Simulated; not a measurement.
**LiBe: energies, forces and stress near the listed structure**

A set of self-consistent runs on LiBe under moves of single atoms, distortions along a subgroup's directions, distortions that keep the symmetry, to map its energy surface near the listed cell.

Program: an electronic-structure code. Level of theory: DFT PBE, scalar-relativistic, plane waves, PAW. These are calculated values, not measurements.

### Step 1. Starting point

Symmetry: P2_1/m, No. 11, monoclinic system. The conventional cell has a = 2.296 Å, b = 3.613 Å, c = 5.528 Å, α = 90.00°, β = 94.17°, γ = 90.00°. Li (site symmetry m) is surrounded by 2 Li at 2.30 Å and 3 Be at 2.33 to 2.56 Å. Be (site symmetry m) is surrounded by 6 Be at 2.28 to 2.32 Å and 3 Li at 2.33 to 2.56 Å.

Coordinates:

```cif
data_structure
_symmetry_space_group_name_H-M 'P2_1/m'
_symmetry_Int_Tables_number 11
_cell_length_a 2.2960
_cell_length_b 3.6128
_cell_length_c 5.5281
_cell_angle_alpha 90.000
_cell_angle_beta 94.167
_cell_angle_gamma 90.000
_cell_volume 45.73
loop_
_atom_site_label
_atom_site_type_symbol
_atom_site_symmetry_multiplicity
_atom_site_Wyckoff_symbol
_atom_site_fract_x
_atom_site_fract_y
_atom_site_fract_z
_atom_site_occupancy
Li1 Li 2 e 0.73685 0.25000 0.15486 1
Be1 Be 2 e 0.75642 0.25000 0.57617 1
```

The structure comes from the Materials Project (structure only).

### Step 2. A distortion of lower symmetry

What differs from the listed cell: strain xx, yy, zz, yz, xz, xy = -2.0, +0.4, +5.1, -1.4, -4.1, -6.0 %; atoms moved by 0.06 Å root mean square, at most 0.06 Å.

input.yaml reads:

```yaml
crystal:
  lattice:
    - [2.2499745911, -0.1377591692, -0.0949390275]
    - [-0.2167663788, 3.627476966, -0.051482015]
    - [-0.6216759016, -0.0544631941, 5.8098943556]
  atoms:
    - { symbol: Li, position: [0.7183474206, 0.2584472007, 0.1608880193] }
    - { symbol: Li, position: [0.2816525794, 0.7415527993, 0.8391119807] }
    - { symbol: Be, position: [0.7585772639, 0.2560283666, 0.5855462912] }
    - { symbol: Be, position: [0.2414227361, 0.7439716334, 0.4144537088] }
basis:
  ecutwfc: 420
kpoints:
  mp_grid: { grid: [18, 12, 8] }
hamiltonian:
  xc: pbe
scf:
  occupations: { method: gaussian, width: 0.1 }
output:
  forces: true
  stress: true
  eigenvalues: true
  populations: true
```

Started as:

```sh
$ dft run input.yaml --threads 1 --pin off --max-ram 1331MiB --backend cpu --events-out ev --progress --plain --runs-dir out
```

Log, cut to the lines that bear on the results:

```text
Warning: RAYON_NUM_THREADS=1 ignored (pool sized by the plan → 1); use --threads N
[...]
Pseudopotentials: kind: paw
Pseudopotential: Li, paw, valence charge 3, recommended cutoff 420 eV (normal), Li.paw
Pseudopotential: Be, paw, valence charge 2, recommended cutoff 420 eV (normal), Be.paw
Functional definition: PBE
[...]
Crystal: 4 atoms, lattice volume = 47.019 Å³
Basis set: ecut = 420 eV, 923 PW (Γ), exchange–correlation on 32×50×80 points (8 copies of the dense FFT grid, shifted against one another)
Bands: 9, of which v1, the nominal top of the filled ones, is band 5 counted from 1 (4 counted from 0)
Symmetry: 2 space group operations
Space group: P-1 (ITA 2), of the structure as read, at distance tolerance 3.6e-5 Å
k-points: 868 of 1728
[...]
SCF iter   1: F=—  HF=-594.022735 eV  |F-HF|=—  |Δ(HF+E_count)|=         —  Δρ=1.43e-3  dr2=1.15e-3  ethr=1.77e-3  ⟨swp⟩=5.0  Hψ=54407  notcnv=0
[...]
SCF iter   7: F=-594.022656 eV  HF=-594.022656 eV  |F-HF|=1.08e-9  |Δ(HF+E_count)|=   1.42e-8  Δρ=9.24e-7  dr2=1.51e-9  ethr=1.00e-9  ⟨swp⟩=4.1  Hψ=23177  notcnv=0
[...]
SCF converged after 7 iterations
Free energy (F): -594.022656 eV
[...]
E sigma→0 (E₀):  -594.020031 eV
Entropy (-TS):   -0.005251 eV (-1.313 meV/atom)
Fermi energy:    3.671475 eV
[...]
--- Forces (eV/Å), atoms counted from 1 ---
  atom   1  Li    -0.02230545    -0.23296564     0.04548923
  atom   2  Li     0.02230545     0.23296564    -0.04548923
  atom   3  Be     0.06995953    -0.12046571    -0.48814123
  atom   4  Be    -0.06995953     0.12046571     0.48814123
[...]
--- Stress (GPa, compression-positive) ---
        2.689515       6.898472       0.552871
        6.898472      -0.269183       3.697496
        0.552872       3.697496      -4.397251
  P = ⅓ Tr σ = -0.6590 GPa (-6.590 kbar)
--- Band table (eV; the first three rows and the last of 868) ---
  k-point 0: bands = ["-42.5440", "-42.5106", "-3.7448", "0.5757", "1.3151", "3.2024", "8.1641", "9.0277", "9.1231"]
[...]
--- Löwdin populations: 4 sites ---
  site symbol       q [e]
     0     Li      2.8748
     1     Li      2.8748
     2     Be      1.2644
     3     Be      1.2644
  spilling = 0.172172 (of n_electrons = 10.000000)
```

Run time: 68 s. Hardware: 1 thread of an x86-64 CPU, shared host; peak memory 0.62 GiB.

By site:

```
atom  Löwdin electrons
 Li1              2.87
 Li2              2.87
 Be3              1.26
 Be4              1.26
```

The Löwdin counts miss 1.72 of the 10 electrons, which the atomic orbitals do not span, so they are no charges.

### Step 3. A distortion that keeps the symmetry

The change: strain xx, yy, zz, yz, xz, xy = -0.6, +2.5, +2.4, +0.0, +1.4, +0.0 %; atoms moved by 0.06 Å root mean square, at most 0.08 Å.

input.yaml reads:

```yaml
crystal:
  lattice:
    - [2.2830597516, 0.0, 0.031845328]
    - [0.0, 3.703561965, 0.0]
    - [-0.323008106, 0.0, 5.6381281733]
  atoms:
    - { symbol: Li, position: [0.7427727906, 0.25, 0.1599944258] }
    - { symbol: Li, position: [0.2572272094, 0.75, 0.8400055742] }
    - { symbol: Be, position: [0.7560267349, 0.25, 0.561843101] }
    - { symbol: Be, position: [0.2439732651, 0.75, 0.438156899] }
basis:
  ecutwfc: 420
kpoints:
  mp_grid: { grid: [18, 12, 8] }
hamiltonian:
  xc: pbe
scf:
  occupations: { method: gaussian, width: 0.1 }
output:
  forces: true
  stress: true
  eigenvalues: true
```

Started as:

```sh
$ dft run input.yaml --threads 1 --pin off --max-ram 1331MiB --backend cpu --events-out ev --progress --plain --runs-dir out
```

Log, cut to the lines that bear on the results:

```text
Warning: RAYON_NUM_THREADS=1 ignored (pool sized by the plan → 1); use --threads N
[...]
Pseudopotentials: kind: paw
Pseudopotential: Li, paw, valence charge 3, recommended cutoff 420 eV (normal), Li.paw
Pseudopotential: Be, paw, valence charge 2, recommended cutoff 420 eV (normal), Be.paw
Functional definition: PBE
[...]
Crystal: 4 atoms, lattice volume = 47.711 Å³
Basis set: ecut = 420 eV, 923 PW (Γ), exchange–correlation on 32×50×80 points (8 copies of the dense FFT grid, shifted against one another)
Bands: 9, of which v1, the nominal top of the filled ones, is band 5 counted from 1 (4 counted from 0)
Symmetry: 4 space group operations
Space group: P21/m (ITA 11), of the structure as read, at distance tolerance 3.6e-5 Å
k-points: 518 of 1728
[...]
SCF iter   1: F=—  HF=-594.232456 eV  |F-HF|=—  |Δ(HF+E_count)|=         —  Δρ=2.45e-3  dr2=1.30e-2  ethr=1.77e-3  ⟨swp⟩=5.0  Hψ=32221  notcnv=0
[...]
SCF iter   6: F=-594.229754 eV  HF=-594.229754 eV  |F-HF|=6.25e-12  |Δ(HF+E_count)|=   7.54e-9  Δρ=9.01e-7  dr2=4.05e-10  ethr=1.00e-9  ⟨swp⟩=4.4  Hψ=14471  notcnv=0
[...]
SCF converged after 6 iterations
Free energy (F): -594.229754 eV
[...]
E sigma→0 (E₀):  -594.227413 eV
Entropy (-TS):   -0.004683 eV (-1.171 meV/atom)
Fermi energy:    3.596946 eV
[...]
--- Forces (eV/Å), atoms counted from 1 ---
  atom   1  Li     0.00532890    -0.00000000    -0.05031092
  atom   2  Li    -0.00532890     0.00000000     0.05031092
  atom   3  Be    -0.05671135    -0.00000000     0.31278539
  atom   4  Be     0.05671135     0.00000000    -0.31278539
[...]
--- Stress (GPa, compression-positive) ---
       -0.072438       0.000000      -0.037292
        0.000000      -3.484165       0.000000
       -0.037292       0.000000       0.523196
  P = ⅓ Tr σ = -1.0111 GPa (-10.111 kbar)
--- Band table (eV; the first three rows and the last of 518) ---
  k-point 0: bands = ["-42.6550", "-42.6247", "-3.8210", "0.6550", "1.5526", "2.5815", "7.5405", "8.9485", "9.5231"]
[...]
```

It took 34 s on 1 thread of an x86-64 CPU, shared host; peak memory 0.51 GiB.

### Step 4. Again, with occupations.method cold

Changes to input.yaml since step 3:

```diff
@@ -17,6 +17,6 @@
 scf:
-  occupations: { method: gaussian, width: 0.1 }
+  occupations: { method: cold, width: 0.1 }
 output:
   forces: true
+  eigenvalues: true
   stress: true
-  eigenvalues: true
```

Started as:

```sh
$ dft run input.yaml --threads 1 --pin off --max-ram 1331MiB --backend cpu --events-out ev --progress --plain --runs-dir out
```

Log, cut to the lines that bear on the results:

```text
Warning: RAYON_NUM_THREADS=1 ignored (pool sized by the plan → 1); use --threads N
[...]
Pseudopotentials: kind: paw
Pseudopotential: Li, paw, valence charge 3, recommended cutoff 420 eV (normal), Li.paw
Pseudopotential: Be, paw, valence charge 2, recommended cutoff 420 eV (normal), Be.paw
Functional definition: PBE
[...]
Crystal: 4 atoms, lattice volume = 47.711 Å³
Basis set: ecut = 420 eV, 923 PW (Γ), exchange–correlation on 32×50×80 points (8 copies of the dense FFT grid, shifted against one another)
Bands: 9, of which v1, the nominal top of the filled ones, is band 5 counted from 1 (4 counted from 0)
Symmetry: 4 space group operations
Space group: P21/m (ITA 11), of the structure as read, at distance tolerance 3.6e-5 Å
k-points: 518 of 1728
[...]
SCF iter   1: F=—  HF=-594.230168 eV  |F-HF|=—  |Δ(HF+E_count)|=         —  Δρ=2.47e-3  dr2=1.35e-2  ethr=1.77e-3  ⟨swp⟩=5.0  Hψ=32221  notcnv=0
[...]
SCF converged after 6 iterations
Stability not checked: this state was not tested for a lower state beside it, because cold or Methfessel-Paxton smearing, or corrected tetrahedra, fill the levels in a way that the test cannot read (fill_not_monotonic; see scf.lower_state_search)
Free energy (F): -594.227397 eV
[...]
E sigma→0 (E₀):  -594.227419 eV
Entropy (-TS):   0.000068 eV (0.017 meV/atom)
Fermi energy:    3.596017 eV
[...]
--- Forces (eV/Å), atoms counted from 1 ---
  atom   1  Li     0.00544815    -0.00000000    -0.05132856
  atom   2  Li    -0.00544815     0.00000000     0.05132856
  atom   3  Be    -0.05655580    -0.00000000     0.31620933
  atom   4  Be     0.05655580     0.00000000    -0.31620933
[...]
--- Stress (GPa, compression-positive) ---
       -0.138349       0.000000      -0.037724
        0.000000      -3.474167       0.000000
       -0.037724       0.000000       0.550968
  P = ⅓ Tr σ = -1.0205 GPa (-10.205 kbar)
--- Band table (eV; the first three rows and the last of 518) ---
  k-point 0: bands = ["-42.6552", "-42.6249", "-3.8219", "0.6548", "1.5532", "2.5805", "7.5397", "8.9490", "9.5230"]
[...]
```

Wall time 33 s (1 thread of an x86-64 CPU, shared host); peak memory 0.51 GiB.

| run | ending | energy change | pressure (GPa) | gap (eV) | force (eV/Å) | cycles | time |
| --- | --- | --- | --- | --- | --- | --- | --- |
| step 3 | converged | 0 | -1.0 | 0.00 | 0.32 | 6 | 34 s |
| variant | converged | 0.0 meV/atom (σ→0) | -1.0 | 0.00 | 0.32 | 6 | 33 s |

Changing the smearing leaves the energy as it was (0.0 meV/atom). Cost: the same number of cycles.

### Step 5. One atom moved

The change: atom 1 (Li) moved by 0.15 Å.

input.yaml reads:

```yaml
crystal:
  lattice:
    - [2.2959861536, 0.0, 0.0]
    - [0.0, 3.61277298, 0.0]
    - [-0.4017425219, 0.0, 5.5135259934]
  atoms:
    - { symbol: Li, position: [0.7574737458, 0.2196908716, 0.1390203249] }
    - { symbol: Li, position: [0.26315244, 0.75, 0.84514226] }
    - { symbol: Be, position: [0.75641808, 0.25, 0.57617164] }
    - { symbol: Be, position: [0.24358192, 0.75, 0.42382836] }
basis:
  ecutwfc: 420
kpoints:
  mp_grid: { grid: [18, 12, 8] }
hamiltonian:
  xc: pbe
scf:
  occupations: { method: gaussian, width: 0.1 }
output:
  forces: true
  stress: true
  eigenvalues: true
```

Started as:

```sh
$ dft run input.yaml --threads 1 --pin off --max-ram 1331MiB --backend cpu --events-out ev --progress --plain --runs-dir out
```

Log, cut to the lines that bear on the results:

```text
Warning: RAYON_NUM_THREADS=1 ignored (pool sized by the plan → 1); use --threads N
[...]
Pseudopotentials: kind: paw
Pseudopotential: Li, paw, valence charge 3, recommended cutoff 420 eV (normal), Li.paw
Pseudopotential: Be, paw, valence charge 2, recommended cutoff 420 eV (normal), Be.paw
Functional definition: PBE
[...]
Crystal: 4 atoms, lattice volume = 45.734 Å³
Basis set: ecut = 420 eV, 891 PW (Γ), exchange–correlation on 32×50×80 points (8 copies of the dense FFT grid, shifted against one another)
Bands: 9, of which v1, the nominal top of the filled ones, is band 5 counted from 1 (4 counted from 0)
Symmetry: 1 space group operations
Space group: P1 (ITA 1), of the structure as read, at distance tolerance 3.6e-5 Å
k-points: 868 of 1728 (time reversal used)
[...]
SCF iter   1: F=—  HF=-594.228441 eV  |F-HF|=—  |Δ(HF+E_count)|=         —  Δρ=1.87e-3  dr2=2.85e-3  ethr=1.77e-3  ⟨swp⟩=5.0  Hψ=53695  notcnv=0
[...]
SCF iter   7: F=-594.227659 eV  HF=-594.227659 eV  |F-HF|=7.19e-11  |Δ(HF+E_count)|=   5.07e-8  Δρ=1.42e-6  dr2=1.13e-9  ethr=1.00e-9  ⟨swp⟩=3.8  Hψ=21314  notcnv=0
[...]
SCF converged after 7 iterations
Free energy (F): -594.227659 eV
[...]
E sigma→0 (E₀):  -594.225649 eV
Entropy (-TS):   -0.004020 eV (-1.005 meV/atom)
Fermi energy:    3.833876 eV
[...]
--- Forces (eV/Å), atoms counted from 1 ---
  atom   1  Li    -0.01711518     0.36080244     0.35049043
  atom   2  Li     0.00145646    -0.18576768    -0.17334938
  atom   3  Be    -0.00527592    -0.02094915    -0.15443884
  atom   4  Be     0.02093464    -0.15408545    -0.02270149
[...]
--- Stress (GPa, compression-positive) ---
       -0.035866      -0.074254       0.232396
       -0.074254       0.530021       0.104657
        0.232396       0.104657      -1.534307
  P = ⅓ Tr σ = -0.3467 GPa (-3.467 kbar)
--- Band table (eV; the first three rows and the last of 868) ---
  k-point 0: bands = ["-42.2849", "-42.1901", "-3.5963", "0.8313", "1.7736", "3.2500", "8.2903", "9.4152", "9.9554"]
[...]
```

It took 82 s on 1 thread of an x86-64 CPU, shared host; peak memory 0.77 GiB.

### Step 6. All points side by side

```
step                                  case  energy (meV/atom)  pressure (GPa)  largest force (eV/Å)  gap on the mesh (eV)
   2        a distortion of lower symmetry               +0.0            -0.7                  0.51                  0.00
   3  a distortion that keeps the symmetry              -51.8            -1.0                  0.32                  0.00
   5                        one atom moved              -51.4            -0.3                  0.50                  0.00
```

Energies are counted from step 2, with the smearing taken to zero. A gap of 0.00 means a metal on the mesh.

Among the distorted cells of the listed formula and level the largest force, 0.51 eV/Å, acts on Be3 in step 2. The distorted cells of the listed formula and level are metallic on the mesh.
